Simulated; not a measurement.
# CH₆MgSi + HF: a complex and its separated parts

The complex below is one end of an elementary step. How strongly is it bound against its free parts?

The runs use an electronic-structure code, Gaussian basis; PBE0-D4/def2-TZVP structures, single points in def2-TZVPP, no counterpoise correction.

Levels: SPW92, PBE-D4, BLYP-D4, r2SCAN-D4, B97M-V, PBE0-D4, B3LYP-D4, r2SCAN0-D4, BHLYP-D4, CAM-B3LYP-D4, wB97X-V, wB97M-V, B2PLYP, PBE-QIDH, RPA on PBE, Hartree-Fock, MP2, CCSD, CCSD(T).

Correlated methods freeze the cores. The outer core shell of Li, Na, Mg and K is correlated. B3LYP uses VWN-RPA correlation. B2PLYP carries no dispersion term here.

94 further runs of the same task are left out: 94 set aside as unsound or not needed.

## Step 1: The starting structure

The complex: 11 atoms, charge 0, spin multiplicity 1.

Atoms are counted from 1 here; the program's logs count them from 0.

Bond lengths: Mg1–Si2 2.619 Å, Mg1–C3 2.079 Å, Mg1–F5 2.166 Å, Si2–H6 1.493 Å, Si2–H7 1.544 Å, Si2–H8 1.493 Å, C3–H9 1.095 Å, C3–H10 1.095 Å, C3–H11 1.095 Å, H4–F5 0.961 Å. Angles: Si2–Mg1–C3 164.2°, Si2–Mg1–F5 78.5°, C3–Mg1–F5 117.3°, Mg1–Si2–H6 122.4°, Mg1–Si2–H7 99.3°, Mg1–Si2–H8 122.4°, H6–Si2–H7 100.4°, H6–Si2–H8 106.2°, H7–Si2–H8 100.4°, Mg1–C3–H9 112.3°, Mg1–C3–H10 111.7°, Mg1–C3–H11 111.6°, H9–C3–H10 107.0°, H9–C3–H11 107.2°, H10–C3–H11 106.8°, Mg1–F5–H4 95.1°.

As a file:

```
Mg   -0.25381   -0.41175   -0.11108
Si    1.31563    1.10237    1.34010
C    -1.41268   -1.97987   -0.83110
H     0.42783    1.85934   -0.71478
F    -0.15292    1.38544   -1.31666
H     2.77714    0.83230    1.48590
H     1.35314    2.35744    0.44168
H     0.87212    1.70881    2.63075
H    -1.23219   -2.91287   -0.28771
H    -2.48315   -1.76290   -0.74779
H    -1.21111   -2.17812   -1.88922
```

Its parts: CH₆MgSi holds atoms 1, 2, 3, 6, 7, 8, 9, 10, 11; HF holds atoms 4, 5. Each part counts its atoms afresh in its own runs.

## Step 2: Relaxing CH₆MgSi alone

File relax-a/in.yaml:

```yaml
crystal:
  periodic: [false, false, false]
  atoms:
    - {symbol: Mg, position_ang: [-0.253805, -0.411753, -0.111082]}
    - {symbol: Si, position_ang: [1.315626, 1.102368, 1.340101]}
    - {symbol: C, position_ang: [-1.412678, -1.979869, -0.831100]}
    - {symbol: H, position_ang: [2.777140, 0.832300, 1.485902]}
    - {symbol: H, position_ang: [1.353138, 2.357443, 0.441680]}
    - {symbol: H, position_ang: [0.872119, 1.708806, 2.630748]}
    - {symbol: H, position_ang: [-1.232186, -2.912866, -0.287709]}
    - {symbol: H, position_ang: [-2.483149, -1.762896, -0.747788]}
    - {symbol: H, position_ang: [-1.211109, -2.178115, -1.889216]}
basis:
  gaussian: {orbitals: def2-TZVP}
hamiltonian: {xc: pbe0, dispersion: d4}
relax: {f_tol: 0.005, max_steps: 200}
```

Command:

```console
dft run in.yaml --threads 4 --pin off --events-out ev --progress --plain --max-ram 9574MiB
```

Standard output, cut to the lines that bear on the results:

```text
Functional definition: PBE0
  name "PBE0"
  cite "Adamo & Barone, J. Chem. Phys. 110, 6158 (1999) doi:10.1063/1.478522"
  cite "Perdew, Burke & Ernzerhof, Phys. Rev. Lett. 77, 3865 (1996) doi:10.1103/PhysRevLett.77.3865"
  parent pbe
[...]
1000 factors; their error is unknown
[...]
mean field -14449.20774134 eV, -530.9985904694 hartree, gradient 7.5e-6 eV, S^2 0.000000; 0 other end points of the search recorded, 0 dependent functions left out
[...]
reference -14449.20778294 eV, -530.9985919984 hartree; 19, 19 occupied and 117, 117 virtual orbitals, 1000 factors
[...]
Atom 1 at     1.303800     1.219349     1.231188 Å, force     0.000999     0.001323     0.000677 eV/Å
Atom 2 at    -1.403989    -1.986697    -0.809334 Å, force     0.000765     0.001200     0.000791 eV/Å
Atom 3 at     2.711041     0.757344     1.442046 Å, force     0.000009    -0.000387    -0.000018 eV/Å
Atom 4 at     1.415215     2.486862     0.444282 Å, force    -0.000130     0.000154    -0.000349 eV/Å
Atom 5 at     0.814139     1.632500     2.583147 Å, force    -0.000194    -0.000189     0.000089 eV/Å
Atom 6 at    -1.290075    -2.970809    -0.342786 Å, force    -0.000521    -0.000311    -0.000693 eV/Å
Atom 7 at    -2.464791    -1.722359    -0.746528 Å, force     0.000110    -0.000499    -0.000130 eV/Å
Atom 8 at    -1.164870    -2.105100    -1.871362 Å, force    -0.000190    -0.000369     0.000160 eV/Å
Dipole moment:    -0.136033    -0.161109    -0.102819 e Å
```

Wall time 8.5 s (4 threads of Arm Neoverse V1, shared host).

Relaxation path:

```tsv
step	energy from step 1 (eV)	largest force component (eV/Å)
1	0.0000	0.9174
2	-0.1457	0.3213
3	-0.1612	0.0601
4	-0.1622	0.0060
5	-0.1622	0.0013
```

Close pairs (by a distance rule), those that changed most:

```tsv
bond	before (Å)	after (Å)	change (Å)
Si2–H5	1.544	1.496	-0.048
Mg1–Si2	2.619	2.584	-0.036
Mg1–C3	2.079	2.083	+0.004
Si2–H4	1.493	1.496	+0.003
Si2–H6	1.493	1.496	+0.003
C3–H8	1.095	1.095	-0.000
C3–H7	1.095	1.095	+0.000
C3–H9	1.095	1.095	-0.000
```

## Step 3: Relaxing HF alone

File relax-b/in.yaml:

```yaml
crystal:
  periodic: [false, false, false]
  atoms:
    - {symbol: H, position_ang: [0.427825, 1.859340, -0.714781]}
    - {symbol: F, position_ang: [-0.152921, 1.385443, -1.316656]}
basis:
  gaussian: {orbitals: def2-TZVP}
hamiltonian: {xc: pbe0, dispersion: d4}
relax: {f_tol: 0.005, max_steps: 200}
```

Command:

```console
dft run in.yaml --threads 4 --pin off --events-out ev --progress --plain --max-ram 9574MiB
```

Standard output, cut to the lines that bear on the results:

```text
[... 5 set-up lines as earlier in the session ...]
[...]
200 factors; their error is unknown
[...]
mean field -2731.75486348 eV, -100.3901395828 hartree, gradient 7.4e-6 eV, S^2 0.000000; 0 other end points of the search recorded, 0 dependent functions left out
[...]
reference -2731.80170840 eV, -100.3918611022 hartree; 5, 5 occupied and 32, 32 virtual orbitals, 200 factors
Total energy: -2731.80322170 eV, -100.3919167147 hartree
Atom 0 at     0.415366     1.849173    -0.727693 Å, force    -0.000037    -0.000030    -0.000039 eV/Å
Atom 1 at    -0.140462     1.395610    -1.303744 Å, force     0.000037     0.000030     0.000039 eV/Å
Dipole moment:     0.242148     0.197597     0.250958 e Å
```

Wall time 0.65 s (4 threads of Arm Neoverse V1, shared host).

Relaxation path:

```tsv
step	energy from step 1 (eV)	largest force component (eV/Å)
1	0.0000	1.3531
2	-0.0442	0.3447
3	-0.0468	0.0404
4	-0.0468	0.0212
5	-0.0468	0.0000
```

The bond:

```tsv
bond	before (Å)	after (Å)	change (Å)
H1–F2	0.961	0.920	-0.041
```

## Step 4: SPW92/def2-TZVPP

File parta/in.yaml:

```yaml
crystal:
  periodic: [false, false, false]
  atoms:
    - {symbol: Mg, position_ang: [-0.195373, -0.555671, 0.100884]}
    - {symbol: Si, position_ang: [1.303800, 1.219349, 1.231188]}
    - {symbol: C, position_ang: [-1.403989, -1.986697, -0.809334]}
    - {symbol: H, position_ang: [2.711041, 0.757344, 1.442046]}
    - {symbol: H, position_ang: [1.415215, 2.486862, 0.444282]}
    - {symbol: H, position_ang: [0.814139, 1.632500, 2.583147]}
    - {symbol: H, position_ang: [-1.290075, -2.970809, -0.342786]}
    - {symbol: H, position_ang: [-2.464791, -1.722359, -0.746528]}
    - {symbol: H, position_ang: [-1.164870, -2.105100, -1.871362]}
basis:
  gaussian: {orbitals: def2-TZVPP}
hamiltonian: {xc: lda}
```

File partb/in.yaml:

```yaml
crystal:
  periodic: [false, false, false]
  atoms:
    - {symbol: H, position_ang: [0.415366, 1.849173, -0.727693]}
    - {symbol: F, position_ang: [-0.140462, 1.395610, -1.303744]}
basis:
  gaussian: {orbitals: def2-TZVPP}
hamiltonian: {xc: lda}
```

The same command starts each run, in its folder.

Command:

```console
dft run in.yaml --threads 4 --pin off --events-out ev --progress --plain --max-ram 9574MiB
```

Output in parta, cut to the lines that bear on the results:

```text
Functional definition: SPW92
  name "SPW92"
  cite "Dirac, Proc. Camb. Phil. Soc. 26, 376 (1930) doi:10.1017/S0305004100016108"
  cite "Slater, Phys. Rev. 81, 385 (1951) doi:10.1103/PhysRev.81.385"
  cite "Perdew & Wang, Phys. Rev. B 45, 13244 (1992) doi:10.1103/PhysRevB.45.13244"
[...]
1110 factors; their error is unknown
[...]
mean field -14388.19424669 eV, -528.7563858975 hartree, gradient 4.0e-5 eV, S^2 0.000000; 0 other end points of the search recorded, 0 dependent functions left out
reference -14388.19430012 eV, -528.7563878609 hartree; 19, 19 occupied and 170, 170 virtual orbitals, 1110 factors
Total energy: -14388.19430012 eV, -528.7563878609 hartree
```

Output in partb, cut to the lines that bear on the results:

```text
[... 5 set-up lines as earlier in the session ...]
[...]
215 factors; their error is unknown
[...]
mean field -2716.76651765 eV, -99.8393280330 hartree, gradient 3.5e-5 eV, S^2 0.000000; 0 other end points of the search recorded, 0 dependent functions left out
reference -2716.76652873 eV, -99.8393284403 hartree; 5, 5 occupied and 40, 40 virtual orbitals, 215 factors
Total energy: -2716.76652873 eV, -99.8393284403 hartree
```

Times: 0.7 s (parta), 0.1 s (partb) on 4 threads of Arm Neoverse V1, shared host.

## Step 5: PBE-D4/def2-TZVPP

Each input of step 4 (parta, partb) changes in the same lines:

```diff
-hamiltonian: {xc: lda}
+hamiltonian: {xc: pbe, dispersion: d4}
```

One command serves all of them, each in its own folder.

Command:

```console
dft run in.yaml --threads 4 --pin off --events-out ev --progress --plain --max-ram 9574MiB
```

parta printed, cut to the lines that bear on the results:

```text
Functional definition: PBE
  name "PBE"
[... 2 set-up lines as earlier in the session ...]
[...]
1110 factors; their error is unknown
[...]
mean field -14447.81634193 eV, -530.9474574842 hartree, gradient 2.8e-5 eV, S^2 0.000000; 0 other end points of the search recorded, 0 dependent functions left out
reference -14447.81639875 eV, -530.9474595723 hartree; 19, 19 occupied and 170, 170 virtual orbitals, 1110 factors
Total energy: -14447.93438619 eV, -530.9517955307 hartree
```

partb printed, cut to the lines that bear on the results:

```text
[... 4 set-up lines as earlier in the session ...]
[...]
215 factors; their error is unknown
[...]
mean field -2731.84359233 eV, -100.3934003079 hartree, gradient 4.7e-5 eV, S^2 0.000000; 0 other end points of the search recorded, 0 dependent functions left out
reference -2731.84360443 eV, -100.3934007529 hartree; 5, 5 occupied and 40, 40 virtual orbitals, 215 factors
Total energy: -2731.84549832 eV, -100.3934703520 hartree
```

Times: 1.1 s (parta), 0.15 s (partb) on 4 threads of Arm Neoverse V1, shared host.

## Step 6: BLYP-D4/def2-TZVPP

The same edit goes into each in.yaml of step 5 (parta, partb):

```diff
-hamiltonian: {xc: pbe, dispersion: d4}
+hamiltonian: {xc: {name: BLYP}, dispersion: d4}
```

Each run has its own folder and the same command.

Command:

```console
dft run in.yaml --threads 4 --pin off --events-out ev --progress --plain --max-ram 9574MiB
```

parta printed, cut to the lines that bear on the results:

```text
Functional definition: BLYP
  name "BLYP"
  cite "Becke, Phys. Rev. A 38, 3098 (1988) doi:10.1103/PhysRevA.38.3098"
  cite "Lee, Yang & Parr, Phys. Rev. B 37, 785 (1988) doi:10.1103/PhysRevB.37.785"
[...]
1110 factors; their error is unknown
[...]
mean field -14456.34520867 eV, -531.2608875561 hartree, gradient 4.5e-5 eV, S^2 0.000000; 0 other end points of the search recorded, 0 dependent functions left out
reference -14456.34562698 eV, -531.2609029284 hartree; 19, 19 occupied and 170, 170 virtual orbitals, 1110 factors
Total energy: -14456.60447896 eV, -531.2704155632 hartree
```

Log of partb, cut to the lines that bear on the results:

```text
[... 4 set-up lines as earlier in the session ...]
[...]
215 factors; their error is unknown
[...]
mean field -2734.23794129 eV, -100.4813910094 hartree, gradient 3.9e-5 eV, S^2 0.000000; 0 other end points of the search recorded, 0 dependent functions left out
reference -2734.23806490 eV, -100.4813955519 hartree; 5, 5 occupied and 40, 40 virtual orbitals, 215 factors
Total energy: -2734.24264690 eV, -100.4815639374 hartree
```

Times: 1.2 s (parta), 0.15 s (partb) on 4 threads of Arm Neoverse V1, shared host.

## Step 7: r2SCAN-D4/def2-TZVPP

Each input of step 6 (parta, partb) changes in the same lines:

```diff
-hamiltonian: {xc: {name: BLYP}, dispersion: d4}
+hamiltonian: {xc: r2scan, dispersion: d4}
```

Each run has its own folder and the same command.

Command:

```console
dft run in.yaml --threads 4 --pin off --events-out ev --progress --plain --max-ram 9574MiB
```

Log of parta, cut to the lines that bear on the results:

```text
Functional definition: r2SCAN
  name "r2SCAN"
  cite "Furness, Kaplan, Ning, Perdew & Sun, J. Phys. Chem. Lett. 11, 8208 (2020) doi:10.1021/acs.jpclett.0c02405"
  cite "Furness, Kaplan, Ning, Perdew & Sun, J. Phys. Chem. Lett. 11, 9248 (2020) doi:10.1021/acs.jpclett.0c03077"
  parent r2scan
[...]
1110 factors; their error is unknown
[...]
mean field -14454.82686164 eV, -531.2050893317 hartree, gradient 4.8e-5 eV, S^2 0.000000; 0 other end points of the search recorded, 0 dependent functions left out
reference -14454.82687901 eV, -531.2050899702 hartree; 19, 19 occupied and 170, 170 virtual orbitals, 1110 factors
Total energy: -14454.85597306 eV, -531.2061591567 hartree
```

Output in partb, cut to the lines that bear on the results:

```text
[... 5 set-up lines as earlier in the session ...]
[...]
215 factors; their error is unknown
[...]
mean field -2733.29261891 eV, -100.4466510527 hartree, gradient 6.5e-6 eV, S^2 0.000000; 0 other end points of the search recorded, 0 dependent functions left out
reference -2733.29262209 eV, -100.4466511696 hartree; 5, 5 occupied and 40, 40 virtual orbitals, 215 factors
Total energy: -2733.29307963 eV, -100.4466679837 hartree
```

Wall times: 2.4 s (parta), 0.4 s (partb) on 4 threads of Arm Neoverse V1, shared host.

## Step 8: B97M-V/def2-TZVPP

The same edit goes into each in.yaml of step 7 (parta, partb):

```diff
-hamiltonian: {xc: r2scan, dispersion: d4}
+hamiltonian: {xc: {name: B97M-V}}
```

One command serves all of them, each in its own folder.

Command:

```console
dft run in.yaml --threads 4 --pin off --events-out ev --progress --plain --max-ram 9574MiB
```

Output in parta, cut to the lines that bear on the results:

```text
Functional definition: B97M-V
  name "B97M-V"
  cite "Mardirossian & Head-Gordon, J. Chem. Phys. 142, 074111 (2015) doi:10.1063/1.4907719"
  cite "Becke, J. Chem. Phys. 107, 8554 (1997) doi:10.1063/1.475007"
  cite "Vydrov & Van Voorhis, J. Chem. Phys. 133, 244103 (2010) doi:10.1063/1.3521275"
  # Of w^i u^j: cxij and so on, Table III.
[...]
  gx(w, u) = cx00 + cx01*u + cx02*u^2 + (cx10 + cx11*u)*w
[...]
  gos(w, u) = cos00 + cos01*u + cos03*u^3 + cos10*w + cos32*w^3*u^2
[...]
      + integral(e_c_pw_mod_opposite_spin*gos(b97_w_opposite, b97_u_opposite)) + vv10(b, c)
1110 factors; their error is unknown
[...]
mean field -14453.93433499 eV, -531.1722895825 hartree, gradient 3.1e-5 eV, S^2 0.000000; 0 other end points of the search recorded, 0 dependent functions left out
reference -14453.93441617 eV, -531.1722925655 hartree; 19, 19 occupied and 170, 170 virtual orbitals, 1110 factors
Total energy: -14453.93441617 eV, -531.1722925655 hartree
```

Log of partb, cut to the lines that bear on the results:

```text
[... 5 set-up lines as earlier in the session ...]
  # Of w^i u^j: cxij and so on, Table III.
[...]
  gx(w, u) = cx00 + cx01*u + cx02*u^2 + (cx10 + cx11*u)*w
[...]
  gos(w, u) = cos00 + cos01*u + cos03*u^3 + cos10*w + cos32*w^3*u^2
[...]
      + integral(e_c_pw_mod_opposite_spin*gos(b97_w_opposite, b97_u_opposite)) + vv10(b, c)
215 factors; their error is unknown
[...]
mean field -2733.38837277 eV, -100.4501699420 hartree, gradient 2.3e-5 eV, S^2 0.000000; 0 other end points of the search recorded, 0 dependent functions left out
reference -2733.38839048 eV, -100.4501705930 hartree; 5, 5 occupied and 40, 40 virtual orbitals, 215 factors
Total energy: -2733.38839048 eV, -100.4501705930 hartree
```

Times: 5.5 s (parta), 0.3 s (partb) on 4 threads of Arm Neoverse V1, shared host.

## Step 9: PBE0-D4/def2-TZVPP

The same edit goes into each in.yaml of step 8 (parta, partb):

```diff
-hamiltonian: {xc: {name: B97M-V}}
+hamiltonian: {xc: pbe0, dispersion: d4}
+output: {orbitals: {seedname: orbitals}}
```

The same command starts each run, in its folder.

Command:

```console
dft run in.yaml --threads 4 --pin off --events-out ev --progress --plain --max-ram 9574MiB
```

Output in parta, cut to the lines that bear on the results:

```text
[... 5 set-up lines as earlier in the session ...]
[...]
1113 factors; their error is unknown
[...]
mean field -14449.41387855 eV, -531.0061658721 hartree, gradient 3.1e-5 eV, S^2 0.000000; 0 other end points of the search recorded, 0 dependent functions left out
reference -14449.41392085 eV, -531.0061674266 hartree; 19, 19 occupied and 170, 170 virtual orbitals, 1113 factors
Total energy: -14449.51364774 eV, -531.0098323223 hartree
```

Output in partb, cut to the lines that bear on the results:

```text
[... 5 set-up lines as earlier in the session ...]
[...]
215 factors; their error is unknown
[...]
mean field -2731.86111780 eV, -100.3940443572 hartree, gradient 4.0e-5 eV, S^2 0.000000; 0 other end points of the search recorded, 0 dependent functions left out
reference -2731.86112651 eV, -100.3940446774 hartree; 5, 5 occupied and 40, 40 virtual orbitals, 215 factors
Total energy: -2731.86263981 eV, -100.3941002899 hartree
```

They took 1.4 s (parta), 0.15 s (partb) on 4 threads of Arm Neoverse V1, shared host.

## Step 10: B3LYP-D4/def2-TZVPP

The same edit goes into each in.yaml of step 9 (parta, partb):

```diff
-hamiltonian: {xc: pbe0, dispersion: d4}
-output: {orbitals: {seedname: orbitals}}
+hamiltonian: {xc: {name: B3LYP}, dispersion: d4}
```

Each run has its own folder and the same command.

Command:

```console
dft run in.yaml --threads 4 --pin off --events-out ev --progress --plain --max-ram 9574MiB
```

Output in parta, cut to the lines that bear on the results:

```text
Functional definition: B3LYP
  name "B3LYP"
  cite "Stephens, Devlin, Chabalowski & Frisch, J. Phys. Chem. 98, 11623 (1994) doi:10.1021/j100096a001"
[... 2 set-up lines as earlier in the session ...]
  cite "Vosko, Wilk & Nusair, Can. J. Phys. 58, 1200 (1980) doi:10.1139/p80-159"
[...]
1113 factors; their error is unknown
[...]
mean field -14458.57264081 eV, -531.3427441772 hartree, gradient 6.0e-5 eV, S^2 0.000000; 0 other end points of the search recorded, 0 dependent functions left out
reference -14458.57295419 eV, -531.3427556937 hartree; 19, 19 occupied and 170, 170 virtual orbitals, 1113 factors
Total energy: -14458.76378952 eV, -531.3497687628 hartree
```

partb printed, cut to the lines that bear on the results:

```text
[... 6 set-up lines as earlier in the session ...]
[...]
215 factors; their error is unknown
[...]
mean field -2734.54626024 eV, -100.4927215217 hartree, gradient 1.9e-5 eV, S^2 0.000000; 0 other end points of the search recorded, 0 dependent functions left out
reference -2734.54635108 eV, -100.4927248601 hartree; 5, 5 occupied and 40, 40 virtual orbitals, 215 factors
Total energy: -2734.54934079 eV, -100.4928347301 hartree
```

They took 1.2 s (parta), 0.15 s (partb) on 4 threads of Arm Neoverse V1, shared host.

## Step 11: r2SCAN0-D4/def2-TZVPP

The same edit goes into each in.yaml of step 10 (parta, partb):

```diff
-hamiltonian: {xc: {name: B3LYP}, dispersion: d4}
+hamiltonian: {xc: {name: r2SCAN0}, dispersion: d4}
```

Each run has its own folder and the same command.

Command:

```console
dft run in.yaml --threads 4 --pin off --events-out ev --progress --plain --max-ram 9574MiB
```

parta printed, cut to the lines that bear on the results:

```text
Functional definition: r2SCAN0
  name "r2SCAN0"
  cite "Bursch, Neugebauer, Ehlert & Grimme, J. Chem. Phys. 156, 134105 (2022) doi:10.1063/5.0086040"
[... 3 set-up lines as earlier in the session ...]
[...]
1113 factors; their error is unknown
[...]
mean field -14454.50415891 eV, -531.1932302253 hartree, gradient 3.5e-5 eV, S^2 0.000000; 0 other end points of the search recorded, 0 dependent functions left out
reference -14454.50417291 eV, -531.1932307398 hartree; 19, 19 occupied and 170, 170 virtual orbitals, 1113 factors
Total energy: -14454.53872768 eV, -531.1945006040 hartree
```

partb printed, cut to the lines that bear on the results:

```text
[... 6 set-up lines as earlier in the session ...]
[...]
215 factors; their error is unknown
[...]
mean field -2732.94545891 eV, -100.4338931581 hartree, gradient 6.6e-5 eV, S^2 0.000000; 0 other end points of the search recorded, 0 dependent functions left out
reference -2732.94546138 eV, -100.4338932486 hartree; 5, 5 occupied and 40, 40 virtual orbitals, 215 factors
Total energy: -2732.94596335 eV, -100.4339116957 hartree
```

Times: 2.5 s (parta), 0.4 s (partb) on 4 threads of Arm Neoverse V1, shared host.

## Step 12: BHLYP-D4/def2-TZVPP

The same edit goes into each in.yaml of step 11 (parta, partb):

```diff
-hamiltonian: {xc: {name: r2SCAN0}, dispersion: d4}
+hamiltonian: {xc: {name: BHLYP}, dispersion: d4}
```

One command serves all of them, each in its own folder.

Command:

```console
dft run in.yaml --threads 4 --pin off --events-out ev --progress --plain --max-ram 9574MiB
```

parta printed, cut to the lines that bear on the results:

```text
Functional definition: BHLYP
  name "BHLYP"
  cite "Becke, J. Chem. Phys. 98, 1372 (1993) doi:10.1063/1.464304"
[... 2 set-up lines as earlier in the session ...]
[...]
1208 factors; their error is unknown
[...]
mean field -14456.35838368 eV, -531.2613717285 hartree, gradient 4.3e-5 eV, S^2 0.000000; 0 other end points of the search recorded, 0 dependent functions left out
reference -14456.35859457 eV, -531.2613794788 hartree; 19, 19 occupied and 170, 170 virtual orbitals, 1208 factors
Total energy: -14456.51222619 eV, -531.2670253366 hartree
```

Output in partb, cut to the lines that bear on the results:

```text
[... 5 set-up lines as earlier in the session ...]
[...]
234 factors; their error is unknown
[...]
mean field -2733.43313198 eV, -100.4518148126 hartree, gradient 1.2e-5 eV, S^2 0.000000; 0 other end points of the search recorded, 0 dependent functions left out
reference -2733.43319251 eV, -100.4518170373 hartree; 5, 5 occupied and 40, 40 virtual orbitals, 234 factors
Total energy: -2733.43492048 eV, -100.4518805391 hartree
```

Wall times: 1.4 s (parta), 0.15 s (partb) on 4 threads of Arm Neoverse V1, shared host.

(Continued in part 2 of 2.)
